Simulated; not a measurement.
# Si: energy landscapes, part 4 of 4

This session takes Si and sets out to break the symmetry and see whether a relaxation comes back.

DFT r2SCAN, scalar-relativistic, plane waves, PAW. The steps go on from the part before.

## (9) Relaxing from there

Contents of input.yaml:

```yaml
crystal:
  lattice:
    - [-6.6546593089, 0.0, -3.843761043]
    - [6.6546593089, 0.0, -3.843761043]
    - [0.0, -6.6546593089, 3.843761043]
  atoms:
    - { symbol: Si, position: [0.5799813003, 0.2271079177, 0.3014563855] }
    - { symbol: Si, position: [0.3608637999, 0.475876048, 0.8265086182] }
    - { symbol: Si, position: [0.0219834724, 0.719937066, 0.3192795894] }
    - { symbol: Si, position: [0.7901697578, -0.0040530266, 0.8069765692] }
    - { symbol: Si, position: [0.1546779695, 0.9748834651, 0.1939824924] }
    - { symbol: Si, position: [0.9235684184, 0.243446624, 0.6712253905] }
    - { symbol: Si, position: [0.6611866752, 0.4825040642, 0.1495592171] }
    - { symbol: Si, position: [0.4869225489, 0.8014937606, 0.7196283977] }
    - { symbol: Si, position: [0.4594537327, 0.2625929533, 0.7929922052] }
    - { symbol: Si, position: [0.2814692039, 0.6029295459, 0.3310235714] }
    - { symbol: Si, position: [0.9961516497, 0.8350508002, 0.8335379857] }
    - { symbol: Si, position: [0.7713895007, 0.1290325465, 0.3507184065] }
    - { symbol: Si, position: [0.5285909926, 0.6674994085, 0.1801465242] }
    - { symbol: Si, position: [0.2552020752, 0.971512512, 0.6625048933] }
    - { symbol: Si, position: [0.9916511566, 0.1626952553, 0.1790134902] }
    - { symbol: Si, position: [0.7367377463, 0.4474910593, 0.6814462635] }
basis:
  ecutwfc: 500
kpoints:
  mp_grid: { grid: [4, 4, 4] }
hamiltonian:
  xc: r2scan
scf:
  occupations: { method: gaussian, width: 0.05 }
output:
  forces: true
  stress: true
  eigenvalues: true
relax:
  adjacent_minimum: "off"
  f_tol: 0.01
  max_steps: 80
  cell: { stress_tol: 0.1 }
```

Command:

```
dft run input.yaml --threads 2 --pin off --max-ram 5120MiB --backend cpu --events-out ev --progress --plain --runs-dir out
```

Output:

```text
Warning: RAYON_NUM_THREADS=2 ignored (pool sized by the plan → 2); use --threads N
Engine: dft, x86_64-unknown-linux-gnu
Pseudopotentials: kind: paw
Pseudopotential: Si, paw, valence charge 4, recommended cutoff 500 eV (meta_gga), Si.paw
Functional definition: r2SCAN
  parameter k0 = 0.174
  parameter k1 = 0.065
  parameter a1 = 4.9479
  exchange = r2scan_x(k0 = k0, k1 = k1, a1 = a1)
  correlation = r2scan_c
Crystal: 16 atoms, lattice volume = 340.438 Å³
Basis set: ecut = 500 eV, 8535 PW (Γ), exchange–correlation on 240×240×240 points (64 copies of the dense FFT grid, shifted against one another)
Bands: 48, of which v1, the nominal top of the filled ones, is band 32 counted from 1 (31 counted from 0)
Symmetry: 1 space group operations
Space group: P1 (ITA 1), of the structure as read, at distance tolerance 7.0e-5 Å
k-points: 36 of 64 (time reversal used)
Non-local potential: Si, projectors of the file, l = 0: 2, l = 1: 2, l = 2: 2
PAW form: soft (Blöchl's): semilocal exchange-correlation on the pseudo side does not see the compensation charge
PAW frozen core: Si, regenerated for the run's functional (the file was generated under x = pbe(κ = 0.804, μ = 0.2195149727645171), c = pbe(β = 0.06672455060314922))
PAW one-centre angular grid: Si, 302 points (default); XC on 160 Gauss nodes
Initial density: superposition of atomic densities (neutral atoms: chi_scale 0, normalization atom), corrected by the library's trained network
Initial wavefunctions: pseudopotential atomic-orbital guess
Functional: x = r2scan, c = r2scan; τ floored in thin density (d = 2e-4 eV/Å³)
SCF iter   1: F=—  HF=-10210.974048 eV  |F-HF|=—  |Δ(HF+E_count)|=         —  Δρ=5.37e-3  dr2=1.28e-1  dr2_τ=1.41e-1  ethr=1.77e-3  ⟨swp⟩=8.1  Hψ=9884  notcnv=0  defer=78
preconditioner: auto → Resta (q_TF=auto, 2.065 Å⁻¹)  ε∞=5.0  [insulator: Δε(μ)=0.084 eV  Ē_g=8.032 eV  σ=0.050 eV  W_gap=0.71  n_scr=46 (ndim 8)  ℏωp=16.1 eV  f_vac=0.000  D(μ)=1.38/eV (n_scr^D=0)  ε∞_Penn≈5.0]
SCF iter   2: F=—  HF=-10211.050379 eV  |F-HF|=—  |Δ(HF+E_count)|=   7.63e-2  Δρ=3.30e-3  dr2=3.19e-2  dr2_τ=3.06e-4  ethr=2.00e-4  ⟨swp⟩=3.0  Hψ=3404  notcnv=0  defer=341
SCF iter   3: F=—  HF=-10211.050124 eV  |F-HF|=—  |Δ(HF+E_count)|=   2.55e-4  Δρ=6.44e-4  dr2=2.30e-3  dr2_τ=4.16e-5  ethr=4.98e-5  ⟨swp⟩=2.0  Hψ=2364  notcnv=0  defer=341
SCF iter   4: F=—  HF=-10211.049981 eV  |F-HF|=—  |Δ(HF+E_count)|=   1.43e-4  Δρ=1.38e-4  dr2=8.65e-5  dr2_τ=8.82e-7  ethr=3.60e-6  ⟨swp⟩=2.5  Hψ=2295  notcnv=0  defer=341
SCF iter   5: F=—  HF=-10211.049958 eV  |F-HF|=—  |Δ(HF+E_count)|=   2.30e-5  Δρ=4.23e-5  dr2=9.50e-6  dr2_τ=1.50e-7  ethr=1.35e-7  ⟨swp⟩=2.6  Hψ=2450  notcnv=0  defer=341
SCF iter   6: F=—  HF=-10211.049962 eV  |F-HF|=—  |Δ(HF+E_count)|=   4.11e-6  Δρ=9.94e-6  dr2=6.66e-7  dr2_τ=1.14e-8  ethr=1.48e-8  ⟨swp⟩=2.2  Hψ=2266  notcnv=0  defer=341
SCF iter   7: F=-10211.049962 eV  HF=-10211.049962 eV  |F-HF|=2.25e-8  |Δ(HF+E_count)|=   1.63e-7  Δρ=2.76e-6  dr2=5.87e-8  dr2_τ=8.57e-10  ethr=1.56e-10  ⟨swp⟩=15.0  Hψ=11060  notcnv=0
SCF 1 converged in 7 iterations: F = -10211.049962 eV  dr2 = 5.87e-8
relax step   1: F+E_penalty+E_count = -10211.04996217 eV  Δ(F+E_penalty+E_count) = +0.000e0 eV  max|allowed force component| = 1.622e1 eV/Å  Δτ_max = 0.0000 Å  P = +9.468 GPa  Ω = 340.438 Å³  (7 SCF iters, dr2 threshold 1.00e-7 eV, accepted)
Crystal: 16 atoms, lattice volume = 341.278 Å³
Basis set: ecut = 500 eV, 8583 PW (Γ), exchange–correlation on 240×240×240 points (64 copies of the dense FFT grid, shifted against one another)
Initial density: handed on by an earlier stage of this run
Initial wavefunctions: those handed on with the density
iter 1 solved again at ethr=1.59e-3 eV; its pass at ethr=3.10e-3 eV (dr2=1.02e0 eV) is discarded
SCF iter   1: F=—  HF=-10220.359440 eV  |F-HF|=—  |Δ(HF+E_count)|=         —  Δρ=1.31e-2  dr2=9.98e-1  dr2_τ=6.80e-2  ethr=1.59e-3  ⟨swp⟩=2.4  Hψ=10232  notcnv=0
preconditioner: auto → Resta (q_TF=auto, 2.064 Å⁻¹)  ε∞=4.9  [insulator: Δε(μ)=0.178 eV  Ē_g=8.108 eV  σ=0.050 eV  W_gap=0.99  n_scr=46 (ndim 8)  ℏωp=16.1 eV  f_vac=0.000  D(μ)=0.04/eV (n_scr^D=0)  ε∞_Penn≈4.9]
SCF iter   2: F=—  HF=-10220.279558 eV  |F-HF|=—  |Δ(HF+E_count)|=   7.99e-2  Δρ=6.37e-3  dr2=1.70e-1  dr2_τ=4.33e-4  ethr=1.56e-3  ⟨swp⟩=3.9  Hψ=3558  notcnv=0
SCF iter   3: F=—  HF=-10220.245239 eV  |F-HF|=—  |Δ(HF+E_count)|=   3.43e-2  Δρ=1.04e-3  dr2=2.92e-3  dr2_τ=2.99e-5  ethr=2.65e-4  ⟨swp⟩=3.9  Hψ=3925  notcnv=0  defer=9
SCF iter   4: F=—  HF=-10220.246247 eV  |F-HF|=—  |Δ(HF+E_count)|=   1.01e-3  Δρ=2.28e-4  dr2=1.87e-4  dr2_τ=1.73e-6  ethr=4.56e-6  ⟨swp⟩=2.7  Hψ=2917  notcnv=0  defer=9
SCF iter   5: F=—  HF=-10220.246273 eV  |F-HF|=—  |Δ(HF+E_count)|=   2.59e-5  Δρ=4.28e-5  dr2=1.66e-5  dr2_τ=1.74e-7  ethr=2.92e-7  ⟨swp⟩=2.6  Hψ=2704  notcnv=0  defer=9
SCF iter   6: F=-10220.246275 eV  HF=-10220.246275 eV  |F-HF|=1.49e-7  |Δ(HF+E_count)|=   2.34e-6  Δρ=1.44e-5  dr2=1.49e-6  dr2_τ=1.47e-8  ethr=2.50e-9  ⟨swp⟩=10.3  Hψ=9824  notcnv=0
SCF 2 converged in 6 iterations: F = -10220.246275 eV  dr2 = 1.49e-6
relax step   2: F+E_penalty+E_count = -10220.24627495 eV  Δ(F+E_penalty+E_count) = -9.196e0 eV  max|allowed force component| = 5.098e0 eV/Å  Δτ_max = 0.1944 Å  P = +1.608 GPa  Ω = 341.278 Å³  energy of the carried Pulay correction = -3.791e-5 eV  (6 SCF iters, dr2 threshold 1.60e-6 eV, accepted)
Crystal: 16 atoms, lattice volume = 336.735 Å³
Basis set: ecut = 500 eV, 8463 PW (Γ), exchange–correlation on 240×240×240 points (64 copies of the dense FFT grid, shifted against one another)
iter 1 solved again at ethr=5.18e-4 eV; its pass at ethr=3.10e-3 eV (dr2=3.31e-1 eV) is discarded
SCF iter   1: F=—  HF=-10222.726940 eV  |F-HF|=—  |Δ(HF+E_count)|=         —  Δρ=9.43e-3  dr2=3.33e-1  dr2_τ=2.70e-2  ethr=5.18e-4  ⟨swp⟩=2.8  Hψ=9980  notcnv=0
preconditioner: auto → Resta (q_TF=auto, 2.069 Å⁻¹)  ε∞=4.9  [insulator: Δε(μ)=0.381 eV  Ē_g=8.218 eV  σ=0.050 eV  W_gap=1.00  n_scr=46 (ndim 8)  ℏωp=16.2 eV  f_vac=0.000  D(μ)=0.00/eV (n_scr^D=0)  ε∞_Penn≈4.9]
SCF iter   2: F=—  HF=-10222.802126 eV  |F-HF|=—  |Δ(HF+E_count)|=   7.52e-2  Δρ=5.29e-3  dr2=8.28e-2  dr2_τ=1.98e-4  ethr=5.18e-4  ⟨swp⟩=4.0  Hψ=3536  notcnv=0
SCF iter   3: F=—  HF=-10222.804369 eV  |F-HF|=—  |Δ(HF+E_count)|=   2.24e-3  Δρ=7.51e-4  dr2=1.89e-3  dr2_τ=2.38e-5  ethr=1.29e-4  ⟨swp⟩=3.7  Hψ=3490  notcnv=0
SCF iter   4: F=—  HF=-10222.804871 eV  |F-HF|=—  |Δ(HF+E_count)|=   5.02e-4  Δρ=1.30e-4  dr2=1.04e-4  dr2_τ=1.36e-6  ethr=2.95e-6  ⟨swp⟩=2.3  Hψ=2896  notcnv=0
SCF iter   5: F=—  HF=-10222.804861 eV  |F-HF|=—  |Δ(HF+E_count)|=   1.05e-5  Δρ=3.73e-5  dr2=8.97e-6  dr2_τ=9.95e-8  ethr=1.63e-7  ⟨swp⟩=2.2  Hψ=2466  notcnv=0
SCF iter   6: F=-10222.804865 eV  HF=-10222.804865 eV  |F-HF|=9.73e-8  |Δ(HF+E_count)|=   4.09e-6  Δρ=1.02e-5  dr2=7.24e-7  dr2_τ=7.37e-9  ethr=2.50e-9  ⟨swp⟩=9.6  Hψ=9175  notcnv=0
SCF 3 converged in 6 iterations: F = -10222.804865 eV  dr2 = 7.24e-7
relax step   3: F+E_penalty+E_count = -10222.80486466 eV  Δ(F+E_penalty+E_count) = -2.559e0 eV  max|allowed force component| = 1.644e0 eV/Å  Δτ_max = 0.1947 Å  P = +0.895 GPa  Ω = 336.735 Å³  energy of the carried Pulay correction = +1.684e-4 eV  (6 SCF iters, dr2 threshold 1.60e-6 eV, accepted)
[... 11 lines left out ...]
relax step   4: F+E_penalty+E_count = -10223.17489529 eV  Δ(F+E_penalty+E_count) = -3.700e-1 eV  max|allowed force component| = 5.886e-2 eV/Å  Δτ_max = 0.1414 Å  P = +0.367 GPa  Ω = 339.053 Å³  energy of the carried Pulay correction = +6.274e-5 eV  (6 SCF iters, dr2 threshold 1.60e-6 eV, accepted)
[... 10 lines left out ...]
relax step   5: F+E_penalty+E_count = -10223.18164343 eV  Δ(F+E_penalty+E_count) = -6.748e-3 eV  max|allowed force component| = 5.251e-3 eV/Å  Δτ_max = 0.0373 Å  P = +0.112 GPa  Ω = 340.073 Å³  energy of the carried Pulay correction = +1.650e-5 eV  (5 SCF iters, dr2 threshold 9.06e-7 eV, accepted)
[... 10 lines left out ...]
relax step   6: F+E_penalty+E_count = -10223.18199676 eV  Δ(F+E_penalty+E_count) = -3.533e-4 eV  max|allowed force component| = 1.029e-3 eV/Å  Δτ_max = 0.0093 Å  P = -0.000 GPa  Ω = 340.521 Å³  energy of the carried Pulay correction = -3.745e-6 eV  (5 SCF iters, dr2 threshold 5.86e-8 eV, accepted)
Initial wavefunctions: pseudopotential atomic-orbital guess (no wavefunctions were taken with the density)
iter 1 solved again at ethr=1.53e-7 eV; its pass at ethr=3.10e-3 eV (dr2=9.82e-5 eV) is discarded
SCF iter   1: F=—  HF=-10223.182057 eV  |F-HF|=—  |Δ(HF+E_count)|=         —  Δρ=1.10e-6  dr2=4.18e-9  dr2_τ=9.72e-11  ethr=1.53e-7  ⟨swp⟩=3.5  Hψ=14053  notcnv=0
eigensolver tolerance schedule: the retry pair's looser diagonalisation over-reported the residual by 23487.33 of it (diagonalisation noise at an unbounded share of the residual, at the tolerance the schedule requests for it); recorded, not acted on — ethr = c·dr2/N_el stays at c = 1.0e-1
preconditioner: auto → Resta (q_TF=auto, 2.065 Å⁻¹)  ε∞=4.9  [insulator: Δε(μ)=0.444 eV  Ē_g=8.200 eV  σ=0.050 eV  W_gap=1.00  n_scr=46 (ndim 8)  ℏωp=16.1 eV  f_vac=0.000  D(μ)=0.00/eV (n_scr^D=0)  ε∞_Penn≈4.9]
SCF iter   2: F=—  HF=-10223.181999 eV  |F-HF|=—  |Δ(HF+E_count)|=   5.86e-5  Δρ=6.32e-7  dr2=1.01e-9  dr2_τ=1.66e-11  ethr=6.53e-12  ⟨swp⟩=3.5  Hψ=4042  notcnv=0
SCF iter   3: F=-10223.181999 eV  HF=-10223.181999 eV  |F-HF|=1.31e-10  |Δ(HF+E_count)|=   1.02e-9  Δρ=1.99e-7  dr2=1.13e-10  dr2_τ=3.19e-12  ethr=1.00e-12  ⟨swp⟩=9.5  Hψ=7443  notcnv=0
SCF 7 converged in 3 iterations: F = -10223.181999 eV  dr2 = 1.13e-10
relax step   7: F+E_penalty+E_count = -10223.18199874 eV  Δ(F+E_penalty+E_count) = -1.979e-6 eV  max|allowed force component| = 1.024e-3 eV/Å  Δτ_max = 0.0000 Å  P = -0.000 GPa  Ω = 340.521 Å³  stress off target by 1.49e-3 GPa  SCF on the basis re-selected at this cell (its energy is not comparable with the rows above)  (3 SCF iters)
basis re-selected at this cell: Δ(F+E_penalty+E_count) = -1.979e-6 eV, ΔP = +0.000 GPa vs the last step (what re-selecting the basis moved, of the pressure what is left beyond the Pulay correction that the steps carried, after the strain that the cell walked since its last selection, with what the two solves' SCF thresholds leave and, on support functions, any second-order correction that the steps lacked; it is no measure of the basis error at this ecutwfc). This SCF's stress stands 1.49e-3 GPa from its target on what of the cell is left free (relax.cell.stress_tol is 1.00e-1 GPa) and its largest allowed force component is 1.02e-3 eV/Å (relax.f_tol is 1.00e-2 eV/Å): within both
SCF converged after 3 iterations
Free energy (F): -10223.181999 eV
Harris-Foulkes:  -10223.181999 eV  (|F-HF|=1.31e-10)
Internal energy: -10223.181999 eV  (E = F + TS)
E sigma→0 (E₀):  -10223.181999 eV
Fermi energy:    5.974411 eV
--- Per-component energies (eV) ---
  E_band       = 19.178672
  E_kinetic    = 644.896278
  E_local      = -542.792485  (includes V_loc(G=0)·N_el)
  E_nonlocal   = 399.917162
  E_hartree    = 159.784123
  E_xc         = -822.645181
  E_vxc        = -794.425033  (∫ρ·V_xc dr)
  E_paw        = -8311.687980  (= ΣΔE_a)
  E_vpaw       = -39.463002  (= ΣTr[D̂ρ^β])
  E_aug_tail   = 0.000070  (compensation charges beyond the density's cutoff)
  E_vtau       = 31.477393  (kinetic-family band-sum trace: ∫τ·v_τ [+ j·A + Jᵃ·Aᵃ] dr)
  E_ewald      = -1749.431058
  E_core_change = -1.222928  (= ΣΔE_core)
  E_smearing   = -0.000000  (= −TS)
  E_closure    = -0.000000  (closes the sum)
  Σ components = -10223.181999   (vs F -10223.181999, Δ=0.00e0)
--- Forces (eV/Å), atoms counted from 1 ---
  atom   1  Si     0.00048868    -0.00066134    -0.00027138
  atom   2  Si    -0.00034676     0.00092579     0.00003247
  atom   3  Si     0.00068059    -0.00070862    -0.00002843
  atom   4  Si    -0.00027602     0.00102407     0.00018867
  atom   5  Si     0.00010283    -0.00047618    -0.00014701
  atom   6  Si    -0.00053844     0.00049782    -0.00031890
  atom   7  Si     0.00030919    -0.00091729    -0.00018610
  atom   8  Si    -0.00051569     0.00051162     0.00014290
  atom   9  Si    -0.00020977    -0.00077542    -0.00007749
  atom  10  Si     0.00025287     0.00076944     0.00044340
  atom  11  Si    -0.00068047    -0.00061158     0.00007215
  atom  12  Si     0.00038962     0.00083601    -0.00027202
  atom  13  Si     0.00057406     0.00020525     0.00015217
  atom  14  Si    -0.00028351    -0.00067278     0.00011328
  atom  15  Si     0.00034203     0.00073538     0.00008042
  atom  16  Si    -0.00028924    -0.00068218     0.00007589
  max |Σ_I F_I| component: 2.98e-8 eV/Å
--- Stress (GPa, compression-positive) ---
       -0.000873      -0.000391       0.000008
       -0.000391      -0.000671      -0.000759
        0.000008      -0.000759       0.001215
  P = ⅓ Tr σ = -0.0001 GPa (-0.001 kbar)
--- Band table (eV; the first three rows and the last of 36) ---
  k-point 0: bands = ["-6.8807", "-4.6889", "-4.6889", "-4.5607", "-4.5606", "-3.8306", "-2.5217", "-2.5217", "-2.5216", "-2.5216", "-2.4195", "-1.4711", "-1.4711", "-0.0580", "-0.0579", "0.5176", "1.8050", "2.1760", "2.1760", "2.6436", "3.5900", "3.5900", "3.5950", "3.5950", "3.5954", "3.5954", "4.1667", "4.1667", "5.1514", "5.5118", "5.7523", "5.7524", "6.2203", "6.2203", "6.3349", "7.3110", "7.4087", "7.4087", "7.4090", "7.4090", "7.6075", "7.6076", "8.2730", "8.2730", "8.2817", "8.2817", "9.1837", "9.4976"]
  k-point 1: bands = ["-6.6999", "-5.3416", "-4.7505", "-4.7505", "-4.3732", "-3.0069", "-2.9574", "-2.7071", "-2.7070", "-2.3040", "-2.3040", "-1.0647", "-1.0647", "-0.7440", "0.8594", "0.9370", "1.6463", "1.6463", "2.4666", "2.7977", "2.8025", "2.8025", "3.3696", "3.3696", "3.8241", "3.9708", "3.9708", "4.2277", "4.3123", "4.5852", "5.2359", "5.2652", "6.5423", "6.8886", "6.8886", "7.3341", "7.3341", "7.7349", "7.7944", "7.8231", "7.9336", "8.3673", "8.3674", "8.4416", "8.9844", "8.9844", "9.0647", "9.5298"]
  k-point 2: bands = ["-6.1701", "-6.1701", "-4.8058", "-4.8058", "-3.8268", "-3.8267", "-2.8354", "-2.8353", "-2.0625", "-2.0625", "-1.8349", "-1.8349", "-0.6443", "-0.6443", "1.1816", "1.1816", "2.0639", "2.0639", "2.1270", "2.1271", "2.6345", "2.6345", "3.2329", "3.2329", "3.2356", "3.2356", "4.2354", "4.2355", "4.2440", "4.2441", "4.7159", "4.7160", "6.7779", "6.7780", "7.0838", "7.0838", "8.3265", "8.3265", "8.4174", "8.4175", "8.8138", "8.8139", "8.8743", "8.8743", "8.9144", "8.9145", "9.0401", "9.0401"]
  k-point 35: bands = ["-5.8183", "-5.8183", "-4.9469", "-4.9469", "-4.8385", "-4.8384", "-2.2889", "-2.2888", "-2.2888", "-2.2887", "0.0276", "0.0276", "0.1960", "0.1960", "0.2133", "0.2133", "0.6262", "0.6263", "2.5832", "2.5832", "2.7581", "2.7582", "3.0169", "3.0170", "3.0172", "3.0173", "3.6341", "3.6342", "3.7981", "3.7982", "4.0291", "4.0292", "6.8666", "6.8666", "7.6368", "7.6369", "7.9002", "7.9002", "7.9186", "7.9187", "9.8688", "9.8688", "9.8689", "9.8690", "10.0787", "10.0789", "10.3700", "10.3700"]
--- Relaxed structure (6 steps of the walk, 6 accepted, 1 SCFs on fresh bases) ---
  F+E_penalty+E_count = -10223.18199874 eV   max|allowed force component| = 1.024e-3 eV/Å   (the final SCF, on the basis selected at the relaxed cell)
  cell:  # Å, volume = 340.5209 Å³
    - [-6.654166163177244, -5.8398733442865224e-5, -3.8452686492502033]
    - [6.654172887251278, 7.299176616034832e-6, -3.845280290562283]
    - [-3.6210992046340536e-5, -6.654123302877257, 3.845230235868576]
  atoms:
    - { symbol: Si, position: [0.5712061202639942, 0.24936055196639362, 0.32059860826722403] }
    - { symbol: Si, position: [0.32123294005737546, 0.5006151664954295, 0.821836815173419] }
    - { symbol: Si, position: [0.0712085532964232, 0.749356725180559, 0.3205937742145097] }
    - { symbol: Si, position: [0.8212498697857593, 0.0006502589761461749, 0.8218827703198505] }
    - { symbol: Si, position: [0.17875263098918043, 0.99937959416071, 0.17816089599482948] }
    - { symbol: Si, position: [0.928775872919781, 0.2506266772563695, 0.6794033682573705] }
    - { symbol: Si, position: [0.6787508145348283, 0.4993446360705887, 0.17812427156712693] }
    - { symbol: Si, position: [0.4287930491557578, 0.7506371039390135, 0.6794012605466879] }
    - { symbol: Si, position: [0.49936861918537045, 0.32120503140680584, 0.8205801765696084] }
    - { symbol: Si, position: [0.25065035124212065, 0.5712571929464012, 0.3218573332227965] }
    - { symbol: Si, position: [0.9993800237241174, 0.8212387625465931, 0.8206141695116009] }
    - { symbol: Si, position: [0.7506132085876288, 0.07122380003813075, 0.32186037256262706] }
    - { symbol: Si, position: [0.5006296149084284, 0.6787662751646981, 0.17937675437317893] }
    - { symbol: Si, position: [0.24936754302536734, 0.9287544243897855, 0.6781395078048018] }
    - { symbol: Si, position: [1.0006347429692093, 0.1788042498885355, 0.17942607245794892] }
    - { symbol: Si, position: [0.7493860454546584, 0.42877954957384007, 0.6781438491564203] }
```

It took 3 min on 2 threads of Intel Xeon 6975P-C (Granite Rapids), shared host; peak memory 1.7 GiB.

Step by step:

```
step  E - E(step 1) (eV/cell)  largest force component (eV/Å)  pressure (GPa)  volume (Å³)
   1                   0.0000                         16.2176            9.47       340.44
   2                  -9.1963                          5.0975            1.61       341.28
   3                 -11.7549                          1.6436            0.90       336.74
   4                 -12.1249                          0.0589            0.37       339.05
   5                 -12.1317                          0.0053            0.11       340.07
   6                 -12.1320                          0.0010            0.00       340.52
   7                 -12.1320                          0.0010            0.00       340.52
```

Step 1 is the start. Step 7 repeats the geometry before it on a plane-wave basis chosen anew for that cell, so its energy need not be comparable with the rows above.

|  | before | after | change |
| --- | --- | --- | --- |
| a (Å) | 7.685 | 7.685 | 0.0 % |
| b (Å) | 7.685 | 7.685 | 0.0 % |
| c (Å) | 7.685 | 7.685 | 0.0 % |
| α (°) | 104.49 | 104.50 | 0.0 % |
| γ (°) | 119.98 | 119.95 | 0.0 % |
| volume (Å³/atom) | 21.28 | 21.28 | 0.0 % |
| shortest distance (Å) | 1.748 | 2.344 | +34.1 % |
| space group (0.01 Å) | P1 | P4/mnc | changed |

## (10) What came out

The summary covers parts 1 to 4. Changes of volume or cell count from the first structure of part 1.

| quantity | value |
| --- | --- |
| cost of the disturbance (test of stability by relaxation, step 3) | 373.7 meV/atom |
| end of the relaxation, from the reference (test of stability by relaxation, step 3) | -0.0 meV/atom |
| final space group (test of stability by relaxation, step 3) | I4/mmm (tolerance 0.05 Å; reference I4/mmm) |
| volume change (test of stability by relaxation, step 3) | +0.01 % |
| cost of the disturbance (symmetry broken, then relaxed, step 7) | 758.3 meV/atom |
| end of the relaxation, from the reference (symmetry broken, then relaxed, step 7) | +0.0 meV/atom |
| final space group (symmetry broken, then relaxed, step 7) | I4/mmm (tolerance 0.05 Å; reference I4/mmm) |
| volume change (symmetry broken, then relaxed, step 7) | +0.02 % |

Test of stability by relaxation, step 3: it comes back to the reference (within 1.5 meV/atom), so the structure resists this disturbance. Symmetry broken, then relaxed, step 7: the relaxation returns to the undisturbed structure, within 1.5 meV/atom: a sign of a true local minimum against this disturbance. Where forces pass 15 eV/Å atoms stand far too close, the PAW spheres overlap strongly and those numbers are rough.
